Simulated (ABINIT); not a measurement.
# GaGe3 (Fm-3m) in ABINIT: equation of state with LDA

Aim: the equation of state of GaGe3 with LDA.

All numbers are computed with ABINIT 10.8.3 (patched build); they aren't measurements. Logs are shortened: lines on timing, memory, paths and dates and some standing lists are left out, and cuts for length are marked. The log counts tension as positive stress, the text compression.

**1. The crystal as given**

Symmetry: Fm-3m, No. 225, cubic system. Conventional cell: a = 6.774 Å, b = 6.774 Å, c = 6.774 Å, α = 90.00°, β = 90.00°, γ = 90.00°. Ge (site symmetry m-3m) has 8 Ge at 2.93 Å as nearest neighbours. Ge (site symmetry -43m) has 4 Ge at 2.93 Å and 4 Ga at 2.93 Å as nearest neighbours. Around Ga (site symmetry m-3m) lie 8 Ge at 2.93 Å.

The cell comes from a database or a generator and needn't be the stable form of this composition.

**2. Equation of state, LDA**

Input file run.abi:

```
ndtset 7
getwfk -1
scalecart1 3*0.9795861087
scalecart2 3*0.9864848297
scalecart3 3*0.9932883884
scalecart4 3*1.0000000000
scalecart5 3*1.0066227096
scalecart6 3*1.0131594038
scalecart7 3*1.0196128224

pp_dirpath "./"
pseudos "Ge.LDA_PW-JTH.xml, Ga.LDA_PW-JTH.xml"

acell 3*1.0
rprim
     0.0000000000     6.4008179684     6.4008179684
     6.4008179684     0.0000000000     6.4008179684
     6.4008179684     6.4008179684     0.0000000000
ntypat 2
znucl 32 31
natom 4
typat 1 1 1 2
xred
     0.5000000000     0.5000000000     0.5000000000
     0.7500000000     0.7500000000     0.7500000000
     0.2500000000     0.2500000000     0.2500000000
     0.0000000000     0.0000000000     0.0000000000

ecut 22.0
pawecutdg 44.0

kptopt 1
ngkpt 7 7 7
nshiftk 1
shiftk 0.0 0.0 0.0

ixc 7

nband 33
occopt 3
tsmear 0.05 eV

nstep 100
tolvrs 1.0e-9

iomode 3
prtwf 1
prtden 0
prteig 0
prtebands 0
enunit 1
```

Potentials or basis: JTH PAW LDA v2.0.

Command:

```sh
$ abinit run.abi > log 2>&1
```

run.abo:

```text
.Version 10.8.3 of ABINIT
 DATASET    1 : space group Fm -3 m (#225); Bravais cF (face-center cubic)
================================================================================
 Values of the parameters that define the memory need for DATASET  1.
     intxc =       0    ionmov =       0      iscf =      17    lmnmax =      18
     lnmax =       6     mgfft =      40  mpssoang =       3    mqgrid =    3001
     natom =       4  nloc_mem =       2    nspden =       1   nspinor =       1
    nsppol =       1      nsym =      48    n1xccc =       1    ntypat =       2
    occopt =       3   xclevel =       1
       mpw =        2454          nfft =       64000          nkpt =          20
 PAW method is used; the additional fine FFT grid is defined by:
   mgfftf=        54    nfftf =    157464
================================================================================
================================================================================
[... 71 lines left out ...]
 DATASET    7 : space group Fm -3 m (#225); Bravais cF (face-center cubic)
================================================================================
 Values of the parameters that define the memory need for DATASET  7.
     intxc =       0    ionmov =       0      iscf =      17    lmnmax =      18
     lnmax =       6     mgfft =      40  mpssoang =       3    mqgrid =    3001
     natom =       4  nloc_mem =       2    nspden =       1   nspinor =       1
    nsppol =       1      nsym =      48    n1xccc =       1    ntypat =       2
    occopt =       3   xclevel =       1
       mpw =        2754          nfft =       64000          nkpt =          20
 PAW method is used; the additional fine FFT grid is defined by:
   mgfftf=        60    nfftf =    216000
================================================================================
================================================================================

--------------------------------------------------------------------------------
------------- Echo of variables that govern the present computation ------------
--------------------------------------------------------------------------------
 -outvars: echo values of preprocessed input variables --------
            acell      1.0000000000E+00  1.0000000000E+00  1.0000000000E+00 Bohr
              amu      7.26100000E+01  6.97230000E+01
             ecut      2.20000000E+01 Hartree
           enunit           1
           getwfk          -1
              ixc           7
           jdtset        1    2    3    4    5    6    7
         kptrlatt        7    0    0      0    7    0      0    0    7
          kptrlen1     6.20713416E+01
          kptrlen2     6.25084781E+01
          kptrlen3     6.29395847E+01
          kptrlen4     6.33648651E+01
          kptrlen5     6.37845122E+01
          kptrlen6     6.41987089E+01
          kptrlen7     6.46076289E+01
            natom           4
            nband          33
           ndtset           7
            ngfft          40      40      40
          ngfftdg1         54      54      54
          ngfftdg2         54      54      54
          ngfftdg3         54      54      54
          ngfftdg4         60      60      60
          ngfftdg5         60      60      60
          ngfftdg6         60      60      60
          ngfftdg7         60      60      60
             nkpt          20
            nstep         100
             nsym          48
           ntypat           2
           occopt           3
        pawecutdg      4.40000000E+01 Hartree
           prtden           0
        prtebands           0
           prteig           0
            rprim1     0.0000000000E+00  6.2701523662E+00  6.2701523662E+00
                       6.2701523662E+00  0.0000000000E+00  6.2701523662E+00
                       6.2701523662E+00  6.2701523662E+00  0.0000000000E+00
            rprim2     0.0000000000E+00  6.3143098235E+00  6.3143098235E+00
                       6.3143098235E+00  0.0000000000E+00  6.3143098235E+00
                       6.3143098235E+00  6.3143098235E+00  0.0000000000E+00
            rprim3     0.0000000000E+00  6.3578581643E+00  6.3578581643E+00
                       6.3578581643E+00  0.0000000000E+00  6.3578581643E+00
                       6.3578581643E+00  6.3578581643E+00  0.0000000000E+00
            rprim4     0.0000000000E+00  6.4008179684E+00  6.4008179684E+00
                       6.4008179684E+00  0.0000000000E+00  6.4008179684E+00
                       6.4008179684E+00  6.4008179684E+00  0.0000000000E+00
            rprim5     0.0000000000E+00  6.4432087270E+00  6.4432087270E+00
[... 61 lines left out ...]
            xcart6     6.4850489167E+00  6.4850489167E+00  6.4850489167E+00
                       9.7275733750E+00  9.7275733750E+00  9.7275733750E+00
                       3.2425244583E+00  3.2425244583E+00  3.2425244583E+00
                       0.0000000000E+00  0.0000000000E+00  0.0000000000E+00
            xcart7     6.5263560744E+00  6.5263560744E+00  6.5263560744E+00
                       9.7895341116E+00  9.7895341116E+00  9.7895341116E+00
                       3.2631780372E+00  3.2631780372E+00  3.2631780372E+00
                       0.0000000000E+00  0.0000000000E+00  0.0000000000E+00
             xred      5.0000000000E-01  5.0000000000E-01  5.0000000000E-01
                       7.5000000000E-01  7.5000000000E-01  7.5000000000E-01
                       2.5000000000E-01  2.5000000000E-01  2.5000000000E-01
                       0.0000000000E+00  0.0000000000E+00  0.0000000000E+00
            znucl       32.00000   31.00000

================================================================================

 chkinp: Checking input parameters for consistency, jdtset=   1.

 chkinp: Checking input parameters for consistency, jdtset=   2.
[... 40 lines left out ...]
 getcut: wavevector=  0.0000  0.0000  0.0000  ngfft=  54  54  54
         ecut(hartree)=     44.000   => boxcut(ratio)=   2.04013

--- Pseudopotential description ------------------------------------------------
- pspini: atom type   1  psp file is ./Ge.LDA_PW-JTH.xml
 Pseudopotential format is: paw10
 basis_size (lnmax)=  6 (lmn_size= 18), orbitals=   0   0   1   1   2   2
 Spheres core radius: rc_sph= 2.30476891
 Shapefunction is SIN type: shapef(r)=[sin(pi*r/rshp)/(pi*r/rshp)]**2
 Radius for shape functions =  1.99988291
 Compensation charge density is not taken into account in XC energy/potential

- pspini: atom type   2  psp file is ./Ga.LDA_PW-JTH.xml
 Pseudopotential format is: paw10
 basis_size (lnmax)=  6 (lmn_size= 18), orbitals=   0   0   1   1   2   2
 Spheres core radius: rc_sph= 2.10359248
 Shapefunction is BESSEL type: shapef(r,l)=aa(1,l)*jl(q(1,l)*r)+aa(2,l)*jl(q(2,l)*r)
 Radius for shape functions =  1.80829011
 Compensation charge density is not taken into account in XC energy/potential

   4.42588313E+03                                ecore*ucvol(ha*bohr**3)
--------------------------------------------------------------------------------

================================================================================

--- !BeginCycle
iteration_state: {dtset: 1, }
solver: {iscf: 17, nstep: 100, nline: 4, wfoptalg: 10, }
tolerances: {tolvrs: 1.00E-09, }
...
[... 634 lines left out ...]
 getcut: wavevector=  0.0000  0.0000  0.0000  ngfft=  60  60  60
         ecut(hartree)=     44.000   => boxcut(ratio)=   2.21978

 getcut : COMMENT -
  Note that boxcut > 2.2 ; recall that boxcut=Gcut(box)/Gcut(sphere) = 2
  is sufficient for exact treatment of convolution.
  Such a large boxcut is a waste : you could raise ecut
  e.g. ecut=   54.201501 Hartrees makes boxcut=2

--------------------------------------------------------------------------------

-inwffil : will read wavefunctions from disk file runo_DS3_WFK.nc

================================================================================
[... 204 lines left out ...]
 getcut: wavevector=  0.0000  0.0000  0.0000  ngfft=  60  60  60
         ecut(hartree)=     44.000   => boxcut(ratio)=   2.20517

 getcut : COMMENT -
  Note that boxcut > 2.2 ; recall that boxcut=Gcut(box)/Gcut(sphere) = 2
  is sufficient for exact treatment of convolution.
  Such a large boxcut is a waste : you could raise ecut
  e.g. ecut=   53.490648 Hartrees makes boxcut=2

--------------------------------------------------------------------------------

-inwffil : will read wavefunctions from disk file runo_DS4_WFK.nc

================================================================================
[... 577 lines left out ...]
-Cartesian components of stress tensor (GPa)         [Pressure= -8.4235E+00 GPa]
- sigma(1 1)=  8.42349242E+00  sigma(3 2)=  0.00000000E+00
- sigma(2 2)=  8.42349242E+00  sigma(3 1)=  0.00000000E+00
- sigma(3 3)=  8.42349242E+00  sigma(2 1)=  0.00000000E+00

== END DATASET(S) ==============================================================
================================================================================

 -outvars: echo values of variables after computation  --------
            acell      1.0000000000E+00  1.0000000000E+00  1.0000000000E+00 Bohr
           etotal1    -3.6673425908E+02
           etotal2    -3.6673343295E+02
           etotal3    -3.6673214553E+02
           etotal4    -3.6673044749E+02
           etotal5    -3.6672838389E+02
           etotal6    -3.6672599035E+02
           etotal7    -3.6672331144E+02
            fcart1     2.0968679844E-32 -2.0968679844E-32  2.0968679844E-32
                      -6.2906039531E-32  6.2906039531E-32 -6.2906039531E-32
                       2.0968679844E-32 -2.0968679844E-32  2.0968679844E-32
                       2.0968679844E-32 -2.0968679844E-32  2.0968679844E-32
            fcart2    -0.0000000000E+00 -0.0000000000E+00 -0.0000000000E+00
                      -0.0000000000E+00 -0.0000000000E+00 -0.0000000000E+00
                      -0.0000000000E+00 -0.0000000000E+00 -0.0000000000E+00
                      -0.0000000000E+00 -0.0000000000E+00 -0.0000000000E+00
            fcart3     6.2038259178E-32  2.0679419726E-32 -1.2407651836E-31
                      -1.0339709863E-31 -1.4475593808E-31  2.8951187616E-31
[... 66 lines left out ...]
                       5.0807504966E+00  5.0807504966E+00  5.0807504966E+00
                       1.6935834989E+00  1.6935834989E+00  1.6935834989E+00
                       0.0000000000E+00  0.0000000000E+00  0.0000000000E+00
           xangst5     3.4095992211E+00  3.4095992211E+00  3.4095992211E+00
                       5.1143988317E+00  5.1143988317E+00  5.1143988317E+00
                       1.7047996106E+00  1.7047996106E+00  1.7047996106E+00
                       0.0000000000E+00  0.0000000000E+00  0.0000000000E+00
           xangst6     3.4317400960E+00  3.4317400960E+00  3.4317400960E+00
                       5.1476101440E+00  5.1476101440E+00  5.1476101440E+00
                       1.7158700480E+00  1.7158700480E+00  1.7158700480E+00
                       0.0000000000E+00  0.0000000000E+00  0.0000000000E+00
           xangst7     3.4535989025E+00  3.4535989025E+00  3.4535989025E+00
                       5.1803983537E+00  5.1803983537E+00  5.1803983537E+00
                       1.7267994512E+00  1.7267994512E+00  1.7267994512E+00
                       0.0000000000E+00  0.0000000000E+00  0.0000000000E+00
             xred      5.0000000000E-01  5.0000000000E-01  5.0000000000E-01
                       7.5000000000E-01  7.5000000000E-01  7.5000000000E-01
                       2.5000000000E-01  2.5000000000E-01  2.5000000000E-01
                       0.0000000000E+00  0.0000000000E+00  0.0000000000E+00
 Calculation completed.
```

Wall time 12 min (1 thread of Arm Neoverse V2, shared host); peak memory 0.21 GiB.

What came out:

```
Equilibrium volume : 17.86 Å³/atom (rough: see the caveat)
Bulk modulus       : 75 GPa (rough)
```

Energy against volume, from the lowest point:
```tsv
volume (Å³/atom)	energy (meV/atom)
18.264	0.00
18.653	5.62
19.042	14.38
19.430	25.93
19.819	39.97
20.208	56.25
20.596	74.48
```

Caveat: pressures at fixed basis lie under the slope of the energies; the minimum lies near or beyond the end of the volumes run.
